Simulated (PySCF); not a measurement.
# SnS (SMILES [S][Sn]): CAM-B3LYP/def2-TZVP (core potential)

Aim: the energy change on altering one bond length of SnS at CAM-B3LYP/def2-TZVP (core potential), from 2 runs. The job is set up through a Python script.

The results are computed with PySCF 2.14.0.

8 further runs of the same task are left out: 5 that didn't finish, 3 set aside as unsound or not needed. Runs told in other sessions of the task aren't counted.

## 1. The molecule

SnS: 2 atoms, total charge 0, spin state singlet. SMILES: `[S][Sn]`. The bond length is the measured one.

Bond lengths: S1–Sn2 2.209 Å.

## 2. The energy at CAM-B3LYP/def2-TZVP (core potential)

File job.py:

```python
from pyscf import gto, dft

molecule = gto.M(
    atom='''
S      0.000000     0.000000     0.000000
Sn     0.000000     0.000000     4.174454
''',
    verbose=4,
    unit='bohr',
    max_memory=1860,
    ecp={'Sn': 'def2-svp'},
    basis='def2-tzvp',
)

mf = dft.RKS(molecule)
mf.xc = 'cam-b3lyp'
mf.conv_tol = 1e-10
mf.grids.level = 5
mf.kernel()
if not mf.converged:
    mf = mf.newton().run(mf.mo_coeff, mf.mo_occ)

energy = mf.e_tot
print('E = %.10f Eh' % energy)
```

Command:

```
$ OMP_NUM_THREADS=1 python job.py
```

Standard output:

```text
PySCF version 2.14.0

[INPUT] num. atoms = 2
[INPUT] num. electrons = 38
[INPUT] charge = 0
[INPUT] spin (= nelec alpha-beta = 2S) = 0
[INPUT] symmetry False subgroup None
[INPUT] Mole.unit = bohr
[INPUT] Symbol           X                Y                Z      unit          X                Y                Z       unit  Magmom
[INPUT]  1 S      0.000000000000   0.000000000000   0.000000000000 AA    0.000000000000   0.000000000000   0.000000000000 Bohr   0.0
[INPUT]  2 Sn     0.000000000000   0.000000000000   2.209025924834 AA    0.000000000000   0.000000000000   4.174454000000 Bohr   0.0

nuclear repulsion = 84.3224047983281
number of shells = 29
number of NR pGTOs = 154
number of NR cGTOs = 87
basis = def2-tzvp
ecp = {'Sn': 'def2-svp'}

******** <class 'pyscf.dft.rks.RKS'> ********
method = RKS
initial guess = minao
damping factor = 0
level_shift factor = 0
DIIS = <class 'pyscf.scf.diis.CDIIS'>
diis_start_cycle = 1
diis_space = 8
diis_damp = 0
SCF conv_tol = 1e-10
SCF conv_tol_grad = None
SCF max_cycles = 50
direct_scf = True
direct_scf_tol = 1e-13
XC library pyscf.dft.libxc version 7.0.0
    S. Lehtola, C. Steigemann, M. J.T. Oliveira, and M. A.L. Marques.,  SoftwareX 7, 1–5 (2018)
XC functionals = cam-b3lyp
    T. Yanai, D. P. Tew, and N. C. Handy.,  Chem. Phys. Lett. 393, 51 (2004)
radial grids:
    Treutler-Ahlrichs [JCP 102, 346 (1995); DOI:10.1063/1.469408] (M4) radial grids

becke partition: Becke, JCP 88, 2547 (1988); DOI:10.1063/1.454033
pruning grids: <function nwchem_prune>
grids dens level: 5
symmetrized grids: False
atomic radii adjust function: <function treutler_atomic_radii_adjust>
small_rho_cutoff = 0
Set gradient conv threshold to 1e-05
Initial guess from minao.
tot grids = 90056
init E= -575.676835131753
  HOMO = -0.682252412871649  LUMO = -0.527913542338242  gap/eV = 4.19977
cycle= 1 E= -611.02381509349  delta_E= -35.3  |g|= 2.69  |ddm|= 30.4
  HOMO = -0.0685462389237453  LUMO = 0.0206962813714823  gap/eV = 2.42841
cycle= 2 E= -609.872825176812  delta_E= 1.15  |g|= 3.88  |ddm|= 9.97
  HOMO = -0.257524875825059  LUMO = -0.0311767286685982  gap/eV = 6.15925
cycle= 3 E= -612.519010323023  delta_E= -2.65  |g|= 0.31  |ddm|= 6.83
  HOMO = -0.314663725610323  LUMO = -0.0589809799612179  gap/eV = 6.95748
cycle= 4 E= -612.538257119549  delta_E= -0.0192  |g|= 0.0823  |ddm|= 0.626
  HOMO = -0.308003590060813  LUMO = -0.0580955488942739  gap/eV = 6.80034
cycle= 5 E= -612.539230151078  delta_E= -0.000973  |g|= 0.0254  |ddm|= 0.117
  HOMO = -0.313823986664317  LUMO = -0.0584654154883364  gap/eV = 6.94866
cycle= 6 E= -612.539380320347  delta_E= -0.00015  |g|= 0.0128  |ddm|= 0.0341
  HOMO = -0.312080450143904  LUMO = -0.0581510823130925  gap/eV = 6.90977
cycle= 7 E= -612.539434472329  delta_E= -5.42e-05  |g|= 0.00208  |ddm|= 0.0176
  HOMO = -0.311958742826042  LUMO = -0.0580896451420885  gap/eV = 6.90813
cycle= 8 E= -612.539437266951  delta_E= -2.79e-06  |g|= 0.000714  |ddm|= 0.00608
  HOMO = -0.311955718980463  LUMO = -0.058148424070933  gap/eV = 6.90645
cycle= 9 E= -612.539437686764  delta_E= -4.2e-07  |g|= 0.000163  |ddm|= 0.00238
  HOMO = -0.311958447392877  LUMO = -0.0581354664058105  gap/eV = 6.90688
cycle= 10 E= -612.539437704475  delta_E= -1.77e-08  |g|= 7.05e-05  |ddm|= 0.000392
  HOMO = -0.311950935388102  LUMO = -0.0581367250071691  gap/eV = 6.90664
cycle= 11 E= -612.539437706831  delta_E= -2.36e-09  |g|= 3.86e-06  |ddm|= 0.000127
  HOMO = -0.311951209223535  LUMO = -0.058137395954786  gap/eV = 6.90663
cycle= 12 E= -612.539437706842  delta_E= -1.09e-11  |g|= 9.41e-07  |ddm|= 1.36e-05
  HOMO = -0.311951109487205  LUMO = -0.0581372533683491  gap/eV = 6.90663
Extra cycle  E= -612.539437706844  delta_E= -2.16e-12  |g|= 8.17e-07  |ddm|= 2.44e-06
converged SCF energy = -612.539437706844
E = -612.5394377068 Eh
```

Wall time 15 s (1 thread of Arm Neoverse V1, shared host); peak memory 0.4 GiB.

## 3. The distorted shape

File calc.py:

```python
from pyscf import gto, dft

mol = gto.Mole()
mol.atom = '''
S      0.000000     0.000000    -5.009426
Sn     0.000000     0.000000     4.174454
'''
mol.ecp = {'Sn': 'def2-svp'}
mol.max_memory = 1860
mol.charge = 0
mol.verbose = 4
mol.unit = 'bohr'
mol.spin = 0
mol.basis = 'def2-tzvp'
mol.build()

mf = dft.RKS(mol, xc='cam-b3lyp')
mf.conv_tol = 1e-10
mf.grids.level = 5
mf.kernel()
if not mf.converged:
    mf = mf.newton().run(mf.mo_coeff, mf.mo_occ)

energy = mf.e_tot
print(f'total energy: {energy:.8f} hartree')
```

Command:

```
$ OMP_NUM_THREADS=1 python calc.py
```

Standard output:

```text
PySCF version 2.14.0

[INPUT] num. atoms = 2
[INPUT] num. electrons = 38
[INPUT] charge = 0
[INPUT] spin (= nelec alpha-beta = 2S) = 0
[INPUT] symmetry False subgroup None
[INPUT] Mole.unit = bohr
[INPUT] Symbol           X                Y                Z      unit          X                Y                Z       unit  Magmom
[INPUT]  1 S      0.000000000000   0.000000000000  -2.650874078990 AA    0.000000000000   0.000000000000  -5.009426000000 Bohr   0.0
[INPUT]  2 Sn     0.000000000000   0.000000000000   2.209025924834 AA    0.000000000000   0.000000000000   4.174454000000 Bohr   0.0

nuclear repulsion = 38.3280269341498
number of shells = 29
number of NR pGTOs = 154
number of NR cGTOs = 87
basis = def2-tzvp
ecp = {'Sn': 'def2-svp'}

[... 72 lines left out ...]
SCF not converged.
SCF energy = -612.284807436238
[... 1 line left out ...]
******** <class 'pyscf.soscf.newton_ah.SecondOrderRKS'> ********
method = SecondOrderRKS
initial guess = minao
damping factor = 0
level_shift factor = 0
DIIS = <class 'pyscf.scf.diis.CDIIS'>
diis_start_cycle = 1
diis_space = 8
diis_damp = 0
SCF conv_tol = 1e-10
SCF conv_tol_grad = None
SCF max_cycles = 50
direct_scf = True
direct_scf_tol = 1e-13
XC library pyscf.dft.libxc version 7.0.0
    S. Lehtola, C. Steigemann, M. J.T. Oliveira, and M. A.L. Marques.,  SoftwareX 7, 1–5 (2018)
XC functionals = cam-b3lyp
    T. Yanai, D. P. Tew, and N. C. Handy.,  Chem. Phys. Lett. 393, 51 (2004)
radial grids:
    Treutler-Ahlrichs [JCP 102, 346 (1995); DOI:10.1063/1.469408] (M4) radial grids

becke partition: Becke, JCP 88, 2547 (1988); DOI:10.1063/1.454033
pruning grids: <function nwchem_prune>
grids dens level: 5
symmetrized grids: False
atomic radii adjust function: <function treutler_atomic_radii_adjust>
small_rho_cutoff = 0
******** <class 'pyscf.dft.rks.RKS'> Newton solver flags ********
SCF tol = 1e-10
conv_tol_grad = None
max. SCF cycles = 50
direct_scf = True
direct_scf_tol = 1e-13
max_cycle_inner = 12
max_stepsize = 0.05
ah_start_tol = 1e+09
ah_level_shift = 0
ah_conv_tol = 1e-12
ah_lindep = 1e-14
ah_start_cycle = 1
ah_max_cycle = 40
ah_grad_trust_region = 2.5
kf_interval = 4
kf_trust_region = 5
canonicalization = True
Set conv_tol_grad to 1e-05
  HOMO = -0.228687871924046  LUMO = -0.125961613686017  gap/eV = 2.79532
Initial guess E= -612.284807436238  |g|= 0.000822341
macro= 0  E= -612.284808833304  delta_E= -1.39707e-06  |g|= 8.94937e-05  2 KF 9 JK
macro= 1  E= -612.284808833303  delta_E= 2.27374e-13  |g|= 3.48948e-06  1 KF 2 JK
Canonicalize SCF orbitals
macro X = 2  E=-612.284808833303  |g|= 3.48948e-06  total 4 KF 14 JK
converged SCF energy = -612.284808833303
total energy: -612.28480883 hartree
```

Wall time 52 s (1 thread of Arm Neoverse V1, shared host); peak memory 0.45 GiB.

## 4. Summary of results

Level: CAM-B3LYP/def2-TZVP (core potential).

```
                                                          quantity          value
                                         first shape: total energy  -612.53944 Eh
                                        first shape: dipole moment         3.60 D
                                          first shape: HOMO energy       -8.49 eV
                                          first shape: LUMO energy       -1.58 eV
                                        first shape: HOMO–LUMO gap        6.91 eV
                                     distorted shape: total energy  -612.28481 Eh
                                    distorted shape: dipole moment         6.41 D
                                      distorted shape: HOMO energy       -6.23 eV
                                      distorted shape: LUMO energy       -3.42 eV
                                    distorted shape: HOMO–LUMO gap        2.81 eV
energy change with the S1–Sn2 bond stretched from 2.209 to 4.860 Å       6.929 eV
```

One bond (distorted shape) is far stretched, which a spin-restricted single reference describes badly; a broken-symmetry solution may lie lower. With the S1–Sn2 bond stretched from 2.209 to 4.860 Å the energy rises by 6.93 eV (160 kcal/mol). The first shape isn't relaxed at this level, so the change isn't measured from a minimum. A restricted reference can't describe the breaking bond well at this length.
